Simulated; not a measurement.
# ZnO: interstitial N

Aim: put interstitial N into a supercell of ZnO (P6_3mc host), relax it, and see where its spin, its levels and any extra charge sit.

Method: DFT PBE, scalar-relativistic, plane waves, PAW.

### Step 1. The starting structure

The structure is hexagonal, space group P6_3mc (No. 186). Conventional cell: a = 3.249 Å, b = 3.249 Å, c = 5.206 Å, α = 90.00°, β = 90.00°, γ = 120.00°. Zn (site symmetry 3m) has 4 O at 1.97 to 1.98 Å in its first shell of neighbours. O (site symmetry 3m) has 4 Zn at 1.97 to 1.98 Å in its first shell of neighbours.

As a file:

```cif
data_structure
_symmetry_space_group_name_H-M 'P 1'
_symmetry_Int_Tables_number 1
_cell_length_a 7.6664
_cell_length_b 7.6664
_cell_length_c 11.0509
_cell_angle_alpha 108.655
_cell_angle_beta 108.655
_cell_angle_gamma 94.464
_cell_volume 571.18
loop_
_atom_site_label
_atom_site_type_symbol
_atom_site_fract_x
_atom_site_fract_y
_atom_site_fract_z
_atom_site_occupancy
Zn1 Zn 0.41667 0.25000 0.16667 1
Zn2 Zn 0.91667 0.75000 0.16667 1
Zn3 Zn 0.75000 0.08333 0.33333 1
Zn4 Zn 0.25000 0.58333 0.33333 1
Zn5 Zn 0.08333 0.91667 0.50000 1
Zn6 Zn 0.58333 0.41667 0.50000 1
Zn7 Zn 0.41667 0.75000 0.66667 1
Zn8 Zn 0.91667 0.25000 0.66667 1
Zn9 Zn 0.75000 0.58333 0.83333 1
Zn10 Zn 0.25000 0.08333 0.83333 1
Zn11 Zn 0.08333 0.41667 0.00000 1
Zn12 Zn 0.58333 0.91667 0.00000 1
Zn13 Zn 0.00000 0.16667 0.16667 1
Zn14 Zn 0.50000 0.66667 0.16667 1
Zn15 Zn 0.33333 0.00000 0.33333 1
Zn16 Zn 0.83333 0.50000 0.33333 1
Zn17 Zn 0.66667 0.83333 0.50000 1
Zn18 Zn 0.16667 0.33333 0.50000 1
Zn19 Zn 0.00000 0.66667 0.66667 1
Zn20 Zn 0.50000 0.16667 0.66667 1
Zn21 Zn 0.33333 0.50000 0.83333 1
Zn22 Zn 0.83333 0.00000 0.83333 1
Zn23 Zn 0.66667 0.33333 0.00000 1
Zn24 Zn 0.16667 0.83333 0.00000 1
O1 O 0.18951 0.35617 0.16667 1
O2 O 0.68951 0.85617 0.16667 1
O3 O 0.52284 0.18951 0.33333 1
O4 O 0.02284 0.68951 0.33333 1
O5 O 0.85617 0.02284 0.50000 1
O6 O 0.35617 0.52284 0.50000 1
O7 O 0.18951 0.85617 0.66667 1
O8 O 0.68951 0.35617 0.66667 1
O9 O 0.52284 0.68951 0.83333 1
O10 O 0.02284 0.18951 0.83333 1
O11 O 0.85617 0.52284 0.00000 1
O12 O 0.35617 0.02284 0.00000 1
O13 O 0.60617 0.43950 0.16667 1
O14 O 0.10617 0.93951 0.16667 1
O15 O 0.93951 0.27284 0.33333 1
O16 O 0.43950 0.77284 0.33333 1
O17 O 0.27284 0.10617 0.50000 1
O18 O 0.77284 0.60617 0.50000 1
O19 O 0.60617 0.93951 0.66667 1
O20 O 0.10617 0.43951 0.66667 1
O21 O 0.93951 0.77284 0.83333 1
O22 O 0.43951 0.27284 0.83333 1
O23 O 0.27284 0.60617 0.00000 1
O24 O 0.77284 0.10617 0.00000 1
```

The runs take a perfect supercell of 48 atoms; the defect goes to fractional position (0.583, 0.583, 0.667).

### Step 2. The perfect supercell

input.yaml

```yaml
crystal:
  lattice:
    - [-4.873962, 2.813983, 5.205709]
    - [4.873962, -2.813983, 5.205709]
    - [4.873962, 8.44195, -5.205709]
  atoms:
    - { symbol: Zn, position: [0.416666, 0.25, 0.166667] }
    - { symbol: Zn, position: [0.916666, 0.75, 0.166667] }
    - { symbol: Zn, position: [0.75, 0.083334, 0.333333] }
    - { symbol: Zn, position: [0.25, 0.583334, 0.333333] }
    - { symbol: Zn, position: [0.083333, 0.916667, 0.5] }
    - { symbol: Zn, position: [0.583333, 0.416667, 0.5] }
    - { symbol: Zn, position: [0.416666, 0.75, 0.666667] }
    - { symbol: Zn, position: [0.916666, 0.25, 0.666667] }
    - { symbol: Zn, position: [0.75, 0.583334, 0.833333] }
    - { symbol: Zn, position: [0.25, 0.083334, 0.833333] }
    - { symbol: Zn, position: [0.083333, 0.416667, 0.0] }
    - { symbol: Zn, position: [0.583333, 0.916667, 0.0] }
    - { symbol: Zn, position: [0.0, 0.166666, 0.166667] }
    - { symbol: Zn, position: [0.5, 0.666666, 0.166667] }
    - { symbol: Zn, position: [0.333334, 0.0, 0.333333] }
    - { symbol: Zn, position: [0.833334, 0.5, 0.333333] }
    - { symbol: Zn, position: [0.666667, 0.833333, 0.5] }
    - { symbol: Zn, position: [0.166667, 0.333333, 0.5] }
    - { symbol: Zn, position: [0.0, 0.666666, 0.666667] }
    - { symbol: Zn, position: [0.5, 0.166666, 0.666667] }
    - { symbol: Zn, position: [0.333334, 0.5, 0.833333] }
    - { symbol: Zn, position: [0.833334, 0.0, 0.833333] }
    - { symbol: Zn, position: [0.666667, 0.333333, 0.0] }
    - { symbol: Zn, position: [0.166667, 0.833333, 0.0] }
    - { symbol: O, position: [0.189505, 0.356171, 0.166667] }
    - { symbol: O, position: [0.689505, 0.856171, 0.166667] }
    - { symbol: O, position: [0.522839, 0.189505, 0.333333] }
    - { symbol: O, position: [0.022839, 0.689505, 0.333333] }
    - { symbol: O, position: [0.856172, 0.022838, 0.5] }
    - { symbol: O, position: [0.356172, 0.522838, 0.5] }
    - { symbol: O, position: [0.189505, 0.856171, 0.666667] }
    - { symbol: O, position: [0.689505, 0.356171, 0.666667] }
    - { symbol: O, position: [0.522839, 0.689505, 0.833333] }
    - { symbol: O, position: [0.022839, 0.189505, 0.833333] }
    - { symbol: O, position: [0.856172, 0.522838, 0.0] }
    - { symbol: O, position: [0.356172, 0.022838, 0.0] }
    - { symbol: O, position: [0.606171, 0.439505, 0.166667] }
    - { symbol: O, position: [0.106171, 0.939505, 0.166667] }
    - { symbol: O, position: [0.939505, 0.272839, 0.333333] }
    - { symbol: O, position: [0.439505, 0.772839, 0.333333] }
    - { symbol: O, position: [0.272838, 0.106172, 0.5] }
    - { symbol: O, position: [0.772838, 0.606172, 0.5] }
    - { symbol: O, position: [0.606171, 0.939505, 0.666667] }
    - { symbol: O, position: [0.106171, 0.439505, 0.666667] }
    - { symbol: O, position: [0.939505, 0.772839, 0.833333] }
    - { symbol: O, position: [0.439505, 0.272839, 0.833333] }
    - { symbol: O, position: [0.272838, 0.606172, 0.0] }
    - { symbol: O, position: [0.772838, 0.106172, 0.0] }
basis:
  ecutwfc: 420
  fft_grid_basis: typed
kpoints:
  mp_grid: { grid: [2, 2, 2] }
hamiltonian:
  xc: pbe
  pseudopotentials: { kind: paw }
scf:
  occupations: { method: gaussian, width: 0.05 }
output:
  forces: true
  stress: false
  eigenvalues: true
  bader: false
  write_density: true
  volumetric_format: npy
```

On the command line:

```
dft run input.yaml --threads 8 --pin off --max-ram 16384MiB --backend cpu --events-out ev --progress --plain --runs-dir out
```

Output (excerpt; [...] marks lines left out):

```text
Warning: the atoms were moved onto the symmetric positions of the space group found under crystal.symmetry.tolerance 1.0e-5 (fractional; no operation is sought that the atoms, as they stand in a round, miss by more than twice it, and no atom is moved by as much as it), and the run uses [...]
Warning: RAYON_NUM_THREADS=8 ignored (pool sized by the plan → 8); use --threads N
[...]
Pseudopotentials: kind: paw
Pseudopotential: Zn, paw, valence charge 12, recommended cutoff 420 eV (normal), Zn.paw
Pseudopotential: O, paw, valence charge 6, recommended cutoff 420 eV (normal), O.paw
Functional definition: PBE
[...]
Crystal: 48 atoms, lattice volume = 571.181 Å³
Basis set: ecut = 420 eV, 11191 PW (Γ), exchange–correlation on 108×108×150 points (8 copies of the dense FFT grid, shifted against one another)
[...]
SCF iter   1: F=—  HF=-93283.938347 eV  |F-HF|=—  |Δ(HF+E_count)|=         —  Δρ=7.28e-4  dr2=1.11e-3  ethr=1.77e-3  ⟨swp⟩=6.0  Hψ=4956  notcnv=0  defer=11
[...]
SCF iter   7: F=-93283.956282 eV  HF=-93283.956282 eV  |F-HF|=4.30e-8  |Δ(HF+E_count)|=   1.83e-6  Δρ=2.30e-6  dr2=3.06e-8  ethr=2.31e-11  ⟨swp⟩=8.0  Hψ=6487  notcnv=0
[...]
SCF converged after 7 iterations
Free energy (F): -93283.956282 eV
[...]
E sigma→0 (E₀):  -93283.956282 eV
Fermi energy:    7.627239 eV
[...]
--- Forces (eV/Å), atoms counted from 1 ---
  atom   1  Zn     0.00005795    -0.00003346    -0.07049856
  atom   2  Zn     0.00005795    -0.00003346    -0.07049856
  atom   3  Zn     0.00005795    -0.00003346    -0.07049856
  atom   4  Zn     0.00005795    -0.00003346    -0.07049856
  atom   5  Zn     0.00005795    -0.00003346    -0.07049856
  atom   6  Zn     0.00005795    -0.00003346    -0.07049856
  atom   7  Zn     0.00005795    -0.00003346    -0.07049856
  atom   8  Zn     0.00005795    -0.00003346    -0.07049856
[...]
--- Band table (eV; the first three rows and the last of 5) ---
[...]
```

It took 8.1 s on 8 threads of Arm Neoverse V2, shared host; peak memory 3.5 GiB.

### Step 3. Relaxing the defect cell

Atoms within 3.2 Å of the site are nudged at random by about 0.03 Å, and the nearest get small starting moments, so that symmetry and spin can break.

input.yaml, as its differences from that of step 2:

```diff
@@ -11,6 +11,6 @@
     - { symbol: Zn, position: [0.083333, 0.916667, 0.5] }
-    - { symbol: Zn, position: [0.583333, 0.416667, 0.5] }
-    - { symbol: Zn, position: [0.416666, 0.75, 0.666667] }
+    - { symbol: Zn, position: [0.5854137244, 0.4202512051, 0.501050458], spin: 0.5 }
+    - { symbol: Zn, position: [0.4205283632, 0.7521521276, 0.6716000558], spin: 0.5 }
     - { symbol: Zn, position: [0.916666, 0.25, 0.666667] }
-    - { symbol: Zn, position: [0.75, 0.583334, 0.833333] }
+    - { symbol: Zn, position: [0.7526535937, 0.5858428555, 0.8369495831], spin: 0.5 }
     - { symbol: Zn, position: [0.25, 0.083334, 0.833333] }
@@ -35,6 +35,6 @@
     - { symbol: O, position: [0.856172, 0.022838, 0.5] }
-    - { symbol: O, position: [0.356172, 0.522838, 0.5] }
+    - { symbol: O, position: [0.3566506643, 0.5214002343, 0.4971848739] }
     - { symbol: O, position: [0.189505, 0.856171, 0.666667] }
-    - { symbol: O, position: [0.689505, 0.356171, 0.666667] }
-    - { symbol: O, position: [0.522839, 0.689505, 0.833333] }
+    - { symbol: O, position: [0.681301688, 0.349430685, 0.6598350579] }
+    - { symbol: O, position: [0.5239496584, 0.6930923026, 0.8341651709] }
     - { symbol: O, position: [0.022839, 0.189505, 0.833333] }
@@ -47,6 +47,6 @@
     - { symbol: O, position: [0.272838, 0.106172, 0.5] }
-    - { symbol: O, position: [0.772838, 0.606172, 0.5] }
-    - { symbol: O, position: [0.606171, 0.939505, 0.666667] }
+    - { symbol: O, position: [0.7755964358, 0.6073213178, 0.5026483678] }
+    - { symbol: O, position: [0.5991110132, 0.9396342733, 0.6640314789] }
     - { symbol: O, position: [0.106171, 0.439505, 0.666667] }
-    - { symbol: O, position: [0.939505, 0.772839, 0.833333] }
+    - { symbol: O, position: [0.9425829456, 0.7712424325, 0.83198769] }
     - { symbol: O, position: [0.439505, 0.272839, 0.833333] }
@@ -54,2 +54,5 @@
     - { symbol: O, position: [0.772838, 0.106172, 0.0] }
+    - { symbol: "N", position: [0.594729025, 0.5885561928, 0.6692794801], spin: 0.5 }
+magnetization:
+  spin_polarized: true
 basis:
@@ -67,5 +70,10 @@
   stress: false
-  eigenvalues: true
+  eigenvalues: false
   bader: false
-  write_density: true
+  write_density: false
   volumetric_format: npy
+  populations: true
+relax:
+  adjacent_minimum: "off"
+  max_steps: 30
+  f_tol: 0.05
```

On the command line:

```
dft run input.yaml --threads 8 --pin off --max-ram 16384MiB --backend cpu --events-out ev --progress --plain --runs-dir out
```

Output:

```text
settings of this run that can trade accuracy for cost: output.eigenvalues: false. Do not mix this run's numbers with those of runs without the same settings; the input reference describes each key
Warning: RAYON_NUM_THREADS=8 ignored (pool sized by the plan → 8); use --threads N
Engine: dft, aarch64-unknown-linux-gnu
[... 3 set-up lines as earlier in the session ...]
Pseudopotential: N, paw, valence charge 5, recommended cutoff 420 eV (normal), N.paw
[... 1 set-up line as earlier in the session ...]
  parameter kappa = 0.804
  parameter beta = 0.06672455060314922
  exchange = pbe_x(kappa = kappa, mu = beta*pi^2/3)
  correlation = pbe_c(beta = beta)
Crystal: 49 atoms, lattice volume = 571.181 Å³
Basis set: ecut = 420 eV, 11191 PW (Γ), exchange–correlation on 108×108×150 points (8 copies of the dense FFT grid, shifted against one another)
Bands: 269, of which v1, the nominal top of the filled ones, is band 219 counted from 1 (218 counted from 0)
Symmetry: 1 space group operations
Space group: P1 (ITA 1), of the structure as read, at distance tolerance 8.3e-5 Å
Magnetic group: BNS 1.1 (UNI 1), of the structure as read, at distance tolerance 8.3e-5 Å
k-points: 8
Non-local potential: Zn, projectors of the file, l = 0: 2, l = 1: 2, l = 2: 3, l = 3: 1
Non-local potential: O, projectors of the file, l = 0: 2, l = 1: 2, l = 2: 1
Non-local potential: N, projectors of the file, l = 0: 2, l = 1: 2, l = 2: 1
PAW form: soft (Blöchl's): semilocal exchange-correlation on the pseudo side does not see the compensation charge
PAW one-centre angular grid: Zn, 590 points (default); XC on 64 Gauss nodes
PAW one-centre angular grid: O, 110 points (default); XC on 64 Gauss nodes
PAW one-centre angular grid: N, 110 points (default); XC on 64 Gauss nodes
Initial density: superposition of atomic densities (chi_scale 0.1, normalization cell, long waves kept (reshape's long-wave potential 0.21 eV rms))
Starting moments: Σ|m| = 2 μB on 4 of 49 sites
Initial wavefunctions: pseudopotential atomic-orbital guess
Functional: x = pbe(κ = 0.804, μ = 0.2195149727645171), c = pbe(β = 0.06672455060314922)
SCF iter   1: F=—  HF=-93670.453967 eV  |F-HF|=—  |Δ(HF+E_count)|=         —  Δρ=5.77e-2 (↑4.94e-2 ↓5.77e-2)  dr2=3.32e1  dr2_m=1.40e0  M=0.750 μB ∫|m|=0.796 μB  β_m=0.30  ethr=3.10e-3  ⟨swp⟩=5.8  Hψ=15233  notcnv=0  defer=8
preconditioner: auto → Kerker (q_TF=auto, 2.609 Å⁻¹)  [metal: Δε(μ)=0.025 eV  Ē_g=13.900 eV  σ=0.050 eV  W_gap=0.27  n_scr=172 (ndim 8)  ℏωp=32.5 eV  f_vac=0.000  D(μ)=6.10/eV (n_scr^D=32)]
spin=Collinear: Kerker preconditioning applied to the charge; magnetization (m = ρ↑ − ρ↓) channel mixes plain (no charge-response kernel on spin).
SCF iter   2: F=—  HF=-93663.006736 eV  |F-HF|=—  |Δ(HF+E_count)|=    7.45e0  Δρ=3.29e-2 (↑2.84e-2 ↓3.29e-2)  dr2=1.17e1  dr2_m=6.84e-1  M=0.794 μB ∫|m|=0.830 μB  β_m=0.30  ethr=3.10e-3  ⟨swp⟩=2.0  Hψ=8119  notcnv=0  defer=711
SCF iter   3: F=—  HF=-93659.850557 eV  |F-HF|=—  |Δ(HF+E_count)|=    3.16e0  Δρ=1.19e-2 (↑1.17e-2 ↓1.19e-2)  dr2=1.88e0  dr2_m=3.76e-1  M=1.305 μB ∫|m|=1.315 μB  β_m=0.30  ethr=2.69e-3  ⟨swp⟩=2.1  Hψ=6935  notcnv=0  defer=711
SCF iter   4: F=—  HF=-93659.105668 eV  |F-HF|=—  |Δ(HF+E_count)|=   7.45e-1  Δρ=8.38e-3 (↑8.31e-3 ↓8.38e-3)  dr2=5.02e-1  dr2_m=2.58e-1  M=1.602 μB ∫|m|=1.612 μB  β_m=0.30  ethr=4.29e-4  ⟨swp⟩=2.0  Hψ=7394  notcnv=0  defer=711
SCF iter   5: F=—  HF=-93659.343752 eV  |F-HF|=—  |Δ(HF+E_count)|=   2.38e-1  Δρ=7.72e-3 (↑7.72e-3 ↓7.08e-3)  dr2=2.98e-1  dr2_m=1.75e-1  M=1.743 μB ∫|m|=1.757 μB  β_m=0.30  ethr=1.15e-4  ⟨swp⟩=2.2  Hψ=7343  notcnv=0  defer=707
SCF iter   6: F=—  HF=-93659.353050 eV  |F-HF|=—  |Δ(HF+E_count)|=   9.30e-3  Δρ=4.63e-3 (↑4.63e-3 ↓4.13e-3)  dr2=6.92e-2  dr2_m=8.87e-2  M=1.671 μB ∫|m|=1.696 μB  β_m=0.30  ethr=6.83e-5  ⟨swp⟩=2.1  Hψ=7509  notcnv=0  defer=703
[... 125 lines left out ...]
    - { symbol: Zn, position: [0.48406468732527713, 0.1784822059598941, 0.6667765482141794] }
    - { symbol: Zn, position: [0.32262537615761244, 0.49773592856525084, 0.8351000477741104] }
    - { symbol: Zn, position: [0.8274292884373418, -0.009178843178846818, 0.828407237688009] }
    - { symbol: Zn, position: [0.6620778456644894, 0.32835578370640395, -0.005705877275907545] }
    - { symbol: Zn, position: [0.18384559443230675, 0.8365348378683168, 0.012594953278515258] }
    - { symbol: O, position: [0.18825117504195765, 0.3539970416580683, 0.16482313987335945] }
    - { symbol: O, position: [0.6900229765459736, 0.8559692100339982, 0.168625499776696] }
    - { symbol: O, position: [0.5231851130300917, 0.19360850117217293, 0.3381510247071752] }
    - { symbol: O, position: [0.024790838511759145, 0.6890638729714289, 0.3281588998313394] }
    - { symbol: O, position: [0.854984597318853, 0.017533382554976634, 0.5001864856908824] }
    - { symbol: O, position: [0.3401165596431244, 0.5147394080375419, 0.4926517240293053] }
    - { symbol: O, position: [0.19020892617541058, 0.850903993564203, 0.6667895119675897] }
    - { symbol: O, position: [0.6887458458789485, 0.3469810100101261, 0.6667586372442426] }
    - { symbol: O, position: [0.5142687372543777, 0.6887288934469449, 0.8406506017985398] }
    - { symbol: O, position: [0.021415130572737806, 0.18385915684618181, 0.8331972189079169] }
    - { symbol: O, position: [0.8519284978040976, 0.5223188532685654, -0.00448119296877246] }
    - { symbol: O, position: [0.3632942461428142, 0.027478468555437563, 0.005376517266512754] }
    - { symbol: O, position: [0.6058048049151936, 0.43622338496403085, 0.16228742420288605] }
    - { symbol: O, position: [0.11032291285156504, 0.9407804760442232, 0.1712046066974978] }
    - { symbol: O, position: [0.9342182165500421, 0.26400607881909566, 0.32807013151966913] }
    - { symbol: O, position: [0.44296469869593635, 0.7740846324419708, 0.33592036788680524] }
    - { symbol: O, position: [0.26220286692022754, 0.10431852062848206, 0.4988463078236182] }
    - { symbol: O, position: [0.7842134541099481, 0.6021164101271334, 0.48569035275696326] }
    - { symbol: O, position: [0.5973607775267675, 0.9611849398172688, 0.6665455519906741] }
    - { symbol: O, position: [0.09894290384777758, 0.43652021094072935, 0.6666861690882868] }
    - { symbol: O, position: [0.965070586924052, 0.7830510867294102, 0.8476746345444179] }
    - { symbol: O, position: [0.43000024604113685, 0.2721896658542725, 0.8346258387775262] }
    - { symbol: O, position: [0.272752299606292, 0.6025674998198145, 0.005310901315758426] }
    - { symbol: O, position: [0.7736432858274982, 0.10486118395956523, -0.002519023396413189] }
    - { symbol: N, position: [0.6681314056618403, 0.6703587395206814, 0.6667731383403772] }
--- Löwdin populations: 49 sites ---
  site symbol       q [e]    m [muB]
     0     Zn     10.5700     0.0004
     1     Zn     10.5701     0.0004
     2     Zn     10.5697     0.0004
     3     Zn     10.5690     0.0033
     4     Zn     10.5691     0.0003
     5     Zn     10.5286     0.0331
     6     Zn     10.5286     0.0322
     7     Zn     10.5669     0.0035
     8     Zn     10.5287     0.0330
     9     Zn     10.5690     0.0004
    10     Zn     10.5698     0.0004
    11     Zn     10.5691     0.0033
    12     Zn     10.5698     0.0002
    13     Zn     10.5699     0.0002
    14     Zn     10.5702     0.0003
    15     Zn     10.5593     0.0108
    16     Zn     10.5632     0.0029
    17     Zn     10.5659     0.0038
    18     Zn     10.5652     0.0020
    19     Zn     10.5542     0.0138
    20     Zn     10.5661     0.0038
    21     Zn     10.5633     0.0029
    22     Zn     10.5705     0.0003
    23     Zn     10.5593     0.0109
    24      O      7.2557     0.0039
    25      O      7.2557     0.0039
    26      O      7.2395     0.0042
    27      O      7.2557     0.0123
    28      O      7.2553     0.0034
    29      O      7.2061     0.1304
    30      O      7.2400     0.0035
    31      O      7.2043     0.1453
    32      O      7.2059     0.1304
    33      O      7.2553     0.0034
    34      O      7.2396     0.0041
    35      O      7.2557     0.0122
    36      O      7.2569     0.0061
    37      O      7.2569     0.0061
    38      O      7.2553     0.0115
    39      O      7.2537    -0.0006
    40      O      7.2558     0.0088
    41      O      7.1754     0.1723
    42      O      7.1691     0.1908
    43      O      7.2537     0.0016
    44      O      7.1753     0.1726
    45      O      7.2558     0.0087
    46      O      7.2553     0.0115
    47      O      7.2537    -0.0006
    48      N      5.7411     1.8158
  spilling = 0.009354 (of n_electrons = 437.000000)
settings of this run that can trade accuracy for cost: output.eigenvalues: false. Do not mix this run's numbers with those of runs without the same settings; the input reference describes each key
```

Run time: 2.7 min. Hardware: 8 threads of Arm Neoverse V2, shared host; peak memory 5.9 GiB.

| step | energy from step 1 (eV) | largest force component (eV/Å) |
| --- | --- | --- |
| 1 | 0.000 | 2.489 |
| 2 | -1.012 | 1.614 |
| 3 | -1.619 | 0.563 |
| 4 | -1.773 | 0.383 |
| 5 | -1.854 | 0.136 |
| 6 | -1.866 | 0.036 |

(Part 1 of 4 ends here.)
